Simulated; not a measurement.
# CrAgO2: a scan of the volume, part 3 of 4

This session on CrAgO2 sets out to follow energy and moments against volume.

DFT PBE+U, scalar-relativistic, plane waves, PAW. Earlier steps stand in the parts before.

**5. V/V0 = 0.92, start: ferromagnetic**

File input.yaml:

```yaml
crystal:
  lattice:
    - [1.4515897012, 0.8380757047, 6.0008730578]
    - [-1.4515897012, 0.8380757047, 6.0008730578]
    - [0.0, -1.6761514095, 6.0008730578]
  atoms:
    - { symbol: Cr, position: [0.5, 0.5, 0.5], spin: 3.0 }
    - { symbol: Ag, position: [0.0, 0.0, 0.0] }
    - { symbol: O, position: [0.1119, 0.1119, 0.1119] }
    - { symbol: O, position: [0.8881, 0.8881, 0.8881] }
basis:
  ecutwfc: 420
kpoints:
  mp_grid: { grid: [12, 12, 12] }
hamiltonian:
  xc: pbe
  hubbard: { sites: [{ species: Cr, l: d, u_eff: 3.7 }] }
scf:
  occupations: { method: gaussian, width: 0.02 }
output:
  forces: true
  stress: true
  eigenvalues: true
  populations: true
  write_density: true
  write_potential: true
  elf: true
  volumetric_format: npy
magnetization:
  spin_polarized: true
```

On the command line:

```console
dft run input.yaml --threads 1 --pin off --max-ram 2560MiB --backend cpu --events-out ev --progress --plain --runs-dir out
```

Log:

```text
Warning: RAYON_NUM_THREADS=1 ignored (pool sized by the plan → 1); use --threads N
basis.fft_grid_basis auto: the FFT boxes are laid along the combinations [[1, -1, 0], [0, 1, 0], [0, -1, 1]] of the cell's own vectors, 2.903, 6.231 and 2.903 Å long. The dense box has 20×45×20 points. Along the cell's own vectors, as sized, it would have 45×45×45, 5.06 times as many. Of the 12 symmetry operations that the crystal satisfies within crystal.symmetry.tolerance (time reversal apart; of a slab, those that keep its plane) the dense box along the cell's own vectors carries 12, and the one as laid loses 8 of those. basis.fft_grid_basis: typed keeps the cell's own vectors: state it where this run's energies or levels are differenced outside the engine with another run's, or held beside a run that keeps those vectors. Those combinations have planes normal to reciprocal vector 3, as the cell's own vectors have. Each planar average written beside output.write_density, output.write_potential has a row for each plane of the box: 20. The volumetric files lie along those combinations, not along the cell's own vectors: a cube or XSF file states them, and fields.json those of NumPy files.
Cr: projections on atomic orbitals take those of the free atom [Ne] 3s2 3p6 3d5 4s1, of charge +0.00 (hamiltonian.pseudopotentials.projection_atoms); the dataset's partial waves leave at most 7.0e-7 of an orbital's norm unspanned inside its sphere
Ag: projections on atomic orbitals take those of the free atom [Ar 3d10] 4s2 4p6 4d10 5s1, of charge +0.00 (hamiltonian.pseudopotentials.projection_atoms); the dataset's partial waves leave at most 1.2e-5 of an orbital's norm unspanned inside its sphere
O: projections on atomic orbitals take those of the free atom [He] 2s2 2p4, of charge +0.00 (hamiltonian.pseudopotentials.projection_atoms); the dataset's partial waves leave at most 1.9e-8 of an orbital's norm unspanned inside its sphere
Engine: dft, aarch64-unknown-linux-gnu
Pseudopotentials: kind: paw
Pseudopotential: Cr, paw, valence charge 14, recommended cutoff 420 eV (normal), Cr.paw
Pseudopotential: Ag, paw, valence charge 19, recommended cutoff 420 eV (normal), Ag.paw
Pseudopotential: O, paw, valence charge 6, recommended cutoff 420 eV (normal), O.paw
Functional definition: PBE
  parameter kappa = 0.804
  parameter beta = 0.06672455060314922
  exchange = pbe_x(kappa = kappa, mu = beta*pi^2/3)
  correlation = pbe_c(beta = beta)
Crystal: 4 atoms, lattice volume = 43.802 Å³
Basis set: ecut = 420 eV, 867 PW (Γ), FFT grids on a1−a2, a2, −a2+a3, exchange–correlation on 40×90×40 points (8 copies of the dense FFT grid, shifted against one another)
Bands: 29, of which v1, the nominal top of the filled ones, is band 23 counted from 1 (22 counted from 0)
Symmetry: 12 space group operations
Space group: R-3m (ITA 166), of the structure as read, at distance tolerance 3.5e-5 Å
Magnetic group: BNS 166.97 (UNI 1327), of the structure as read, at distance tolerance 3.5e-5 Å
k-points: 189 of 1728
Non-local potential: Cr, projectors of the file, l = 0: 3, l = 1: 2, l = 2: 3, l = 3: 1
Non-local potential: Ag, projectors of the file, l = 0: 3, l = 1: 2, l = 2: 2, l = 3: 1
Non-local potential: O, projectors of the file, l = 0: 2, l = 1: 2, l = 2: 1
PAW form: soft (Blöchl's): semilocal exchange-correlation on the pseudo side does not see the compensation charge
PAW one-centre angular grid: Cr, 590 points (default); XC on 64 Gauss nodes
PAW one-centre angular grid: Ag, 590 points (default); XC on 64 Gauss nodes
PAW one-centre angular grid: O, 110 points (default); XC on 64 Gauss nodes
Initial density: superposition of atomic densities (chi_scale 0.1, normalization cell, long waves kept (reshape's long-wave potential 0.52 eV rms))
Starting moments: Σ|m| = 3 μB on 1 of 4 sites
Initial wavefunctions: pseudopotential atomic-orbital guess
Functional: x = pbe(κ = 0.804, μ = 0.2195149727645171), c = pbe(β = 0.06672455060314922)
SCF iter   1: F=—  HF=-12099.838420 eV  |F-HF|=—  |Δ(HF+E_count)|=         —  Δρ=4.73e-2 (↑4.73e-2 ↓3.42e-2)  dr2=2.12e0  dr2_m=2.79e-1  M=3.000 μB ∫|m|=3.321 μB  β_m=1.00  ethr=3.10e-3  ⟨swp⟩=5.0  Hψ=38252  notcnv=0
preconditioner: auto → none  [insulator: Δε(μ)=0.133 eV  Ē_g=11.979 eV  σ=0.020 eV  W_gap=1.00  n_scr=16 (ndim 8)  ℏωp=30.2 eV  f_vac=0.000  D(μ)=0.00/eV (n_scr^D=0)  ε∞_Penn≈7.4]
SCF iter   2: F=—  HF=-12100.438735 eV  |F-HF|=—  |Δ(HF+E_count)|=   6.00e-1  Δρ=2.62e-2 (↑2.62e-2 ↓1.63e-2)  dr2=3.91e-1  dr2_m=3.76e-2  M=3.000 μB ∫|m|=3.432 μB  β_m=1.00  ethr=3.10e-3  ⟨swp⟩=2.2  Hψ=21780  notcnv=0  defer=473
SCF iter   3: F=—  HF=-12100.660843 eV  |F-HF|=—  |Δ(HF+E_count)|=   2.22e-1  Δρ=1.63e-2 (↑1.63e-2 ↓1.19e-2)  dr2=1.44e-1  dr2_m=7.07e-3  M=3.000 μB ∫|m|=3.342 μB  β_m=0.30  ethr=8.69e-4  ⟨swp⟩=2.2  Hψ=16535  notcnv=0  defer=460
SCF iter   4: F=—  HF=-12100.874407 eV  |F-HF|=—  |Δ(HF+E_count)|=   2.14e-1  Δρ=7.25e-3 (↑5.53e-3 ↓7.25e-3)  dr2=2.63e-2  dr2_m=2.81e-3  M=3.000 μB ∫|m|=3.323 μB  β_m=1.00  ethr=3.19e-4  ⟨swp⟩=2.1  Hψ=18940  notcnv=0  defer=455
SCF iter   5: F=—  HF=-12100.970479 eV  |F-HF|=—  |Δ(HF+E_count)|=   9.61e-2  Δρ=3.34e-3 (↑3.34e-3 ↓2.51e-3)  dr2=3.39e-3  dr2_m=1.47e-3  M=3.000 μB ∫|m|=3.276 μB  β_m=0.30  ethr=5.84e-5  ⟨swp⟩=2.3  Hψ=16132  notcnv=0  defer=455
SCF iter   6: F=—  HF=-12101.023344 eV  |F-HF|=—  |Δ(HF+E_count)|=   5.29e-2  Δρ=2.99e-3 (↑2.99e-3 ↓1.40e-3)  dr2=1.20e-3  dr2_m=1.89e-3  M=3.000 μB ∫|m|=3.249 μB  β_m=0.30  ethr=7.53e-6  ⟨swp⟩=2.0  Hψ=17460  notcnv=0  defer=456
SCF iter   7: F=—  HF=-12101.053140 eV  |F-HF|=—  |Δ(HF+E_count)|=   2.98e-2  Δρ=3.41e-3 (↑3.41e-3 ↓1.42e-3)  dr2=1.76e-3  dr2_m=2.33e-3  M=3.000 μB ∫|m|=3.226 μB  β_m=0.30  ethr=2.66e-6  ⟨swp⟩=2.3  Hψ=16161  notcnv=0  defer=456
SCF iter   8: F=—  HF=-12101.069683 eV  |F-HF|=—  |Δ(HF+E_count)|=   1.65e-2  Δρ=2.47e-3 (↑2.47e-3 ↓2.02e-3)  dr2=1.10e-4  dr2_m=2.02e-3  M=3.000 μB ∫|m|=3.209 μB  β_m=0.30  ethr=2.66e-6  ⟨swp⟩=2.1  Hψ=18194  notcnv=0  defer=458
SCF iter   9: F=—  HF=-12101.079224 eV  |F-HF|=—  |Δ(HF+E_count)|=   9.54e-3  Δρ=2.56e-3 (↑2.56e-3 ↓1.75e-3)  dr2=2.94e-4  dr2_m=1.87e-3  M=3.000 μB ∫|m|=3.194 μB  β_m=0.30  ethr=2.45e-7  ⟨swp⟩=2.0  Hψ=17310  notcnv=0  defer=458
SCF iter  10: F=—  HF=-12101.084729 eV  |F-HF|=—  |Δ(HF+E_count)|=   5.50e-3  Δρ=2.03e-3 (↑1.74e-3 ↓2.03e-3)  dr2=4.38e-5  dr2_m=1.42e-3  M=3.000 μB ∫|m|=3.182 μB  β_m=0.30  ethr=2.45e-7  ⟨swp⟩=2.0  Hψ=20025  notcnv=0  defer=458
SCF iter  11: F=—  HF=-12101.087972 eV  |F-HF|=—  |Δ(HF+E_count)|=   3.24e-3  Δρ=1.98e-3 (↑1.98e-3 ↓1.54e-3)  dr2=9.43e-5  dr2_m=1.24e-3  M=3.000 μB ∫|m|=3.172 μB  β_m=0.30  ethr=9.72e-8  ⟨swp⟩=2.2  Hψ=17510  notcnv=0  defer=458
Mixer restart at iter 11: flushing history
spin-set hold released at iteration 11 (site moments contracting): the magnetisation degrees of freedom join the quasi-Newton model from the next iteration; the mixer history was flushed
SCF iter  12: F=—  HF=-12101.089935 eV  |F-HF|=—  |Δ(HF+E_count)|=   1.96e-3  Δρ=1.61e-3 (↑1.61e-3 ↓1.45e-3)  dr2=1.50e-5  dr2_m=9.41e-4  M=3.000 μB ∫|m|=3.163 μB  β_m=0.61  ethr=9.72e-8  ⟨swp⟩=2.0  Hψ=17725  notcnv=0  defer=458
SCF iter  13: F=—  HF=-12101.093249 eV  |F-HF|=—  |Δ(HF+E_count)|=   3.31e-3  Δρ=1.43e-3 (↑1.43e-3 ↓1.54e-4)  dr2=1.11e-3  dr2_m=1.87e-4  M=3.000 μB ∫|m|=3.132 μB  β_m=0.53  ethr=3.34e-8  ⟨swp⟩=3.0  Hψ=24047  notcnv=0  defer=458
SCF iter  14: F=—  HF=-12101.093098 eV  |F-HF|=—  |Δ(HF+E_count)|=   1.52e-4  Δρ=4.80e-4 (↑1.51e-4 ↓4.80e-4)  dr2=8.08e-5  dr2_m=3.38e-5  M=3.000 μB ∫|m|=3.127 μB  β_m=0.65  ethr=3.34e-8  ⟨swp⟩=3.0  Hψ=24659  notcnv=0  defer=458
SCF iter  15: F=—  HF=-12101.093130 eV  |F-HF|=—  |Δ(HF+E_count)|=   3.20e-5  Δρ=1.18e-4 (↑3.62e-5 ↓1.18e-4)  dr2=3.45e-6  dr2_m=2.24e-6  M=3.000 μB ∫|m|=3.125 μB  β_m=0.83  ethr=3.34e-8  ⟨swp⟩=2.0  Hψ=18779  notcnv=0  defer=458
SCF iter  16: F=—  HF=-12101.093132 eV  |F-HF|=—  |Δ(HF+E_count)|=   2.84e-6  Δρ=4.78e-5 (↑4.78e-5 ↓2.87e-5)  dr2=3.58e-6  dr2_m=6.04e-8  M=3.000 μB ∫|m|=3.124 μB  β_m=0.59  ethr=7.66e-9  ⟨swp⟩=2.0  Hψ=15597  notcnv=0  defer=458
iter 17 did not close the SCF: its close was put off for a magnetic moment that had not settled (scf_convergence_deferred on its scf_iter line)
SCF iter  17: F=-12101.093132 eV  HF=-12101.093132 eV  |F-HF|=7.27e-9  |Δ(HF+E_count)|=   9.11e-7  Δρ=1.03e-5 (↑1.03e-5 ↓8.80e-6)  dr2=1.57e-8  dr2_m=3.28e-8  M=3.000 μB ∫|m|=3.124 μB  β_m=0.77  ethr=2.22e-10  ⟨swp⟩=11.4  Hψ=69483  notcnv=0
iter 18 met the thresholds in force, and the SCF goes on: an eigenvalue changes by 0.56 meV, over its tolerance of 0.50 meV (output.eigenvalues, Limitations)
SCF iter  18: F=-12101.093132 eV  HF=-12101.093132 eV  |F-HF|=1.91e-8  |Δ(HF+E_count)|=   2.81e-8  Δρ=4.96e-6 (↑3.50e-6 ↓4.96e-6)  dr2=2.21e-8  dr2_m=1.03e-9  M=3.000 μB ∫|m|=3.124 μB  β_m=0.61  ethr=3.49e-11  ⟨swp⟩=5.0  Hψ=56567  notcnv=0
SCF iter  19: F=-12101.093132 eV  HF=-12101.093132 eV  |F-HF|=7.28e-12  |Δ(HF+E_count)|=   6.60e-9  Δρ=5.60e-7 (↑5.43e-7 ↓5.60e-7)  dr2=1.23e-10  dr2_m=8.26e-11  M=3.000 μB ∫|m|=3.124 μB  ethr=3.49e-11  ⟨swp⟩=4.7  Hψ=54473  notcnv=0
SCF 1 converged in 19 iterations: F = -12101.093132 eV  dr2 = 1.23e-10
SCF converged after 19 iterations
an eigenvalue changed by more than its tolerance at an iteration that met the thresholds in force, so the SCF went on 1 time: the last check found none over its tolerance
Magnetization: 3.0000 μB (24.0000 up, 21.0000 down)
Absolute magnetization: 3.1254 μB (∫|ρ↑−ρ↓|, with the PAW one-centre terms)
Spin contamination: 0.0245 ħ² per cell (⟨S²⟩ above its minimum at these occupations)
Per-site moments (μB) at R_I (Å): [(2.4130359175978002, 0.8021579854263282), (0.005640696169353937, 0.8309783977701773), (-0.014905635389457366, 0.8021579854263282), (-0.014905635389457467, 0.8021579854263282)]
Free energy (F): -12101.093132 eV
Harris-Foulkes:  -12101.093132 eV  (|F-HF|=7.28e-12)
Internal energy: -12101.093132 eV  (E = F + TS)
E sigma→0 (E₀):  -12101.093132 eV
Fermi energy:    14.892589 eV
--- Per-component energies (eV) ---
  E_band       = -450.160063
  E_kinetic    = 1225.020125
  E_local      = -4390.307258  (includes V_loc(G=0)·N_el)
  E_nonlocal   = 258.908480
  E_hartree    = 1892.758225
  E_xc         = -472.466924
  E_vxc        = -601.938387  (∫ρ·V_xc dr)
  E_hubbard    = 2.014922  (on-site DFT+U / exact-exchange correction)
  E_vhub       = -4.051231  (the Hubbard potential's part of the band-sum identity)
  E_paw        = -5415.171945  (= ΣΔE_a)
  E_vpaw       = -723.314117  (= ΣTr[D̂ρ^β])
  E_aug_tail   = 0.005993  (compensation charges beyond the density's cutoff)
  E_ewald      = -5201.854748
  E_smearing   = -0.000000  (= −TS)
  E_closure    = -0.000000  (closes the sum)
  Σ components = -12101.093132   (vs F -12101.093132, Δ=0.00e0)
--- Forces (eV/Å), atoms counted from 1 ---
  atom   1  Cr    -0.00000000     0.00000000     0.00000000
  atom   2  Ag    -0.00000000    -0.00000000     0.00000000
  atom   3  O      0.00000000     0.00000000    -0.13057850
  atom   4  O     -0.00000000    -0.00000000     0.13057850
  max |Σ_I F_I| component: 4.63e-18 eV/Å
--- Stress (GPa, compression-positive) ---
       23.836186       0.000000       0.000000
        0.000000      23.836186      -0.000000
        0.000000      -0.000000      28.479303
  P = ⅓ Tr σ = 25.3839 GPa (253.839 kbar)
--- Band table (eV; the first three rows and the last of 378) ---
  k-point 0 ↑: bands = ["-77.3121", "-58.6945", "-40.8682", "-40.7162", "-40.7162", "-30.0372", "-29.9556", "-29.9556", "-5.9356", "-4.1565", "5.4911", "8.3336", "8.3336", "8.4009", "10.0725", "10.0725", "10.5713", "10.9366", "10.9366", "11.8901", "11.8901", "11.9187", "11.9187", "12.3187", "16.4370", "18.0638", "18.0638", "20.4612", "23.2942"]
  k-point 1 ↑: bands = ["-77.3113", "-58.6916", "-40.8672", "-40.7241", "-40.7182", "-30.0342", "-29.9725", "-29.9592", "-5.8522", "-4.1610", "5.6010", "8.0816", "8.4098", "8.5261", "10.0122", "10.1628", "10.6810", "10.8582", "10.9198", "11.3399", "11.3787", "12.2262", "12.3959", "12.4312", "16.5420", "17.8360", "18.0270", "20.8210", "23.5009"]
  k-point 2 ↑: bands = ["-77.3090", "-58.6842", "-40.8647", "-40.7458", "-40.7237", "-30.0263", "-30.0179", "-29.9691", "-5.6195", "-4.1762", "5.9096", "7.6044", "8.6186", "8.7958", "9.7843", "10.1839", "10.3896", "10.7305", "10.9015", "11.0105", "11.2882", "12.3242", "12.6059", "12.8159", "16.7025", "17.4917", "17.9442", "21.6283", "24.0612"]
  k-point 188 ↓: bands = ["-77.3059", "-55.6504", "-40.8628", "-40.7121", "-40.7121", "-27.0125", "-27.0094", "-27.0094", "-5.6642", "-4.3745", "7.9453", "8.3065", "8.7027", "9.4587", "9.4587", "10.0905", "10.0905", "10.3416", "10.3416", "12.7038", "12.7038", "17.4794", "17.7323", "17.7323", "18.4693", "19.5390", "19.5390", "19.7027", "23.9035"]
Occupation matrices written to <dir>
--- Löwdin populations: 4 sites ---
  site symbol       q [e]    m [muB]
     0     Cr     12.7460     2.9239
     1     Ag     18.4524     0.0458
     2      O      6.8077    -0.0064
     3      O      6.8077    -0.0064
  spilling = 0.004136 (of n_electrons = 45.000000)
```

It took 67 s on 1 thread of Arm Neoverse V2, shared host; peak memory 0.75 GiB.

Per atom:

| atom | moment in the atom's sphere (μB) | Löwdin electrons |
| --- | --- | --- |
| Cr1 | 2.41 | 12.75 |
| Ag2 | 0.01 | 18.45 |
| O3 | -0.01 | 6.81 |
| O4 | -0.01 | 6.81 |

The Löwdin counts miss 0.19 of the 45 electrons, which the atomic orbitals do not span, so they are no charges.

The maps below are laid out on this run's own conventional cell (a, b, c = 2.903, 2.903, 18.003 Å).

Density in a lattice plane of the grid's cell (edges 2.90 and 18.00 Å, at 0.000 of the third edge), which holds Cr and Ag and O.

Values in e/Å³, 12 rows by 6 columns:
```
 3.04  1.26  0.23  0.08  0.23  1.26
 0.38  0.32  0.43  0.82  0.43  0.32
 0.04  0.08  0.21  0.34  0.21  0.08
 0.14  0.24  0.77  1.55  0.77  0.24
 0.08  0.10  0.21  0.32  0.21  0.10
21.66  7.52  0.52  0.24  0.52  7.52
 0.08  0.10  0.21  0.32  0.21  0.10
 0.14  0.24  0.77  1.55  0.77  0.24
 0.04  0.08  0.21  0.34  0.21  0.08
 0.38  0.32  0.43  0.82  0.43  0.32
 3.04  1.26  0.23  0.08  0.23  1.26
21.12  9.31  0.92  0.20  0.92  9.31
```
Columns run along the first of these edges and rows up along the second, over one cell in 6 and 12 even steps from the bottom left corner. Atoms in the plane (fractional): Cr at (1.00, 0.50), Ag at (0.00, 0.00), O at (1.00, 0.11), O at (1.00, 0.89).

ELF in the same plane.

Ten even steps from '0' (0.02) to '9' (0.94):
```
211011
484048
761216
002320
003530
012221
112321
001110
314741
981018
314741
001110
112321
012221
003530
002320
761216
484048
211011
963136
```
Columns run along the first of these edges and rows up along the second, over one cell in 6 and 20 even steps from the bottom left corner. Atoms in the plane (fractional): Cr at (1.00, 0.50), Ag at (0.00, 0.00), O at (1.00, 0.11), O at (1.00, 0.89).

Both are smooth fields of the valence electrons: close to the nuclei they are not physical.

Spin density (up less down) in a lattice plane of the grid's cell (edges 2.90 and 18.00 Å, at 0.000 of the third edge), which holds Cr and Ag and O.

Ten even steps from ' ' (-0.02 e/Å³) to '@' (4.52 e/Å³):
```
            
            
            
            
            
            
            
            
            
@@--      --
            
            
            
            
            
            
            
            
            
            
```
Columns run along the first of these edges and rows up along the second, over one cell in 6 and 20 even steps from the bottom left corner. Atoms in the plane (fractional): Cr at (1.00, 0.50), Ag at (0.00, 0.00), O at (1.00, 0.11), O at (1.00, 0.89).

Outside the cores ELF peaks at 0.87 on the O–Cr line, 0.6 Å from O; 0.85 in the shell around O, 0.6 Å from O.

Result: -3025.2733 eV/atom at zero smearing, pressure 25.38 GPa, largest force 0.131 eV/Å and a gap of 1.74 eV on the mesh. Site moments in spheres: Cr +2.41 μB; cell moment 3.00 μB.

**6. V/V0 = 0.96, start: ferromagnetic**

Changes to input.yaml since step 5:

```diff
@@ -2,5 +2,5 @@
   lattice:
-    - [1.4515897012, 0.8380757047, 6.0008730578]
-    - [-1.4515897012, 0.8380757047, 6.0008730578]
-    - [0.0, -1.6761514095, 6.0008730578]
+    - [1.472329499, 0.8500498326, 6.0866113994]
+    - [-1.472329499, 0.8500498326, 6.0866113994]
+    - [0.0, -1.7000996651, 6.0866113994]
   atoms:
@@ -24,6 +24,2 @@
   populations: true
-  write_density: true
-  write_potential: true
-  elf: true
-  volumetric_format: npy
 magnetization:
```

On the command line:

```console
dft run input.yaml --threads 1 --pin off --max-ram 2560MiB --backend cpu --events-out ev --progress --plain --runs-dir out
```

Log:

```text
[... 55 lines left out ...]
SCF 1 converged in 18 iterations: F = -12101.331621 eV  dr2 = 3.39e-8
SCF converged after 18 iterations
Magnetization: 3.0000 μB (24.0000 up, 21.0000 down)
Absolute magnetization: 3.1630 μB (∫|ρ↑−ρ↓|, with the PAW one-centre terms)
Spin contamination: 0.0282 ħ² per cell (⟨S²⟩ above its minimum at these occupations)
Per-site moments (μB) at R_I (Å): [(2.454363227248041, 0.813618933652072), (0.003804786279216233, 0.8428511217961642), (-0.02630864836201293, 0.813618933652072), (-0.026308648362012844, 0.813618933652072)]
Free energy (F): -12101.331621 eV
Harris-Foulkes:  -12101.331621 eV  (|F-HF|=2.92e-8)
Internal energy: -12101.331621 eV  (E = F + TS)
E sigma→0 (E₀):  -12101.331621 eV
Fermi energy:    13.933489 eV
--- Per-component energies (eV) ---
  E_band       = -482.872491
  E_kinetic    = 1221.318061
  E_local      = -4501.333021  (includes V_loc(G=0)·N_el)
  E_nonlocal   = 258.338172
  E_hartree    = 1932.964839
  E_xc         = -471.394588
  E_vxc        = -600.441198  (∫ρ·V_xc dr)
  E_hubbard    = 1.978686  (on-site DFT+U / exact-exchange correction)
  E_vhub       = -4.074182  (the Hubbard potential's part of the band-sum identity)
  E_paw        = -5414.630125  (= ΣΔE_a)
  E_vpaw       = -722.630333  (= ΣTr[D̂ρ^β])
  E_aug_tail   = 0.005782  (compensation charges beyond the density's cutoff)
  E_ewald      = -5128.579428
  E_smearing   = -0.000000  (= −TS)
  E_closure    = -0.000000  (closes the sum)
  Σ components = -12101.331621   (vs F -12101.331621, Δ=0.00e0)
--- Forces (eV/Å), atoms counted from 1 ---
  atom   1  Cr     0.00000000     0.00000000     0.00000000
  atom   2  Ag    -0.00000000     0.00000000    -0.00000000
  atom   3  O      0.00000000     0.00000000     0.07891957
  atom   4  O      0.00000000    -0.00000000    -0.07891957
  max |Σ_I F_I| component: 1.39e-17 eV/Å
--- Stress (GPa, compression-positive) ---
       14.504599       0.000000       0.000000
        0.000000      14.504599       0.000000
        0.000000       0.000000      16.370403
  P = ⅓ Tr σ = 15.1265 GPa (151.265 kbar)
--- Band table (eV; the first three rows and the last of 378) ---
  k-point 0 ↑: bands = ["-78.0455", "-59.5974", "-41.5868", "-41.4633", "-41.4633", "-30.9271", "-30.8599", "-30.8599", "-6.4285", "-4.7805", "5.0140", "7.7538", "7.7538", "7.8115", "9.3596", "9.3596", "9.9149", "10.1501", "10.1501", "11.0435", "11.0435", "11.2052", "11.2052", "11.4233", "15.3649", "16.9985", "16.9985", "19.5305", "22.0623"]
  k-point 1 ↑: bands = ["-78.0448", "-59.5949", "-41.5861", "-41.4700", "-41.4650", "-30.9246", "-30.8741", "-30.8630", "-6.3516", "-4.7831", "5.1191", "7.5146", "7.8273", "7.9305", "9.3048", "9.4440", "9.9451", "10.1314", "10.1553", "10.5931", "10.6347", "11.3761", "11.5251", "11.6180", "15.4784", "16.7839", "16.9643", "19.8698", "22.2660"]
  k-point 2 ↑: bands = ["-78.0429", "-59.5887", "-41.5839", "-41.4882", "-41.4696", "-30.9182", "-30.9120", "-30.8713", "-6.1368", "-4.7932", "5.4147", "7.0575", "8.0295", "8.1869", "9.1009", "9.4708", "9.6579", "9.9790", "10.1828", "10.2544", "10.5650", "11.4504", "11.7239", "11.9658", "15.6596", "16.4483", "16.8874", "20.6460", "22.8190"]
  k-point 188 ↓: bands = ["-78.0415", "-56.5284", "-41.5841", "-41.4609", "-41.4609", "-27.8878", "-27.8878", "-27.8723", "-6.2017", "-4.9929", "7.3916", "7.7054", "8.0907", "8.8795", "8.8795", "9.3750", "9.3750", "9.6365", "9.6365", "11.8902", "11.8902", "16.4470", "16.9105", "16.9105", "17.5683", "18.5220", "18.5220", "18.7090", "22.8787"]
Occupation matrices written to <dir>
--- Löwdin populations: 4 sites ---
  site symbol       q [e]    m [muB]
     0     Cr     12.7258     2.9525
     1     Ag     18.4555     0.0419
     2      O      6.8151    -0.0197
     3      O      6.8151    -0.0197
  spilling = 0.004187 (of n_electrons = 45.000000)
```

Wall time 54 s (1 thread of Arm Neoverse V2, shared host); peak memory 0.76 GiB.

Result: -3025.3329 eV/atom at zero smearing, pressure 15.13 GPa, largest force 0.079 eV/Å and a gap of 1.71 eV on the mesh. Site moments in spheres: Cr +2.45 μB; cell moment 3.00 μB.

[end of part 3 of 4]
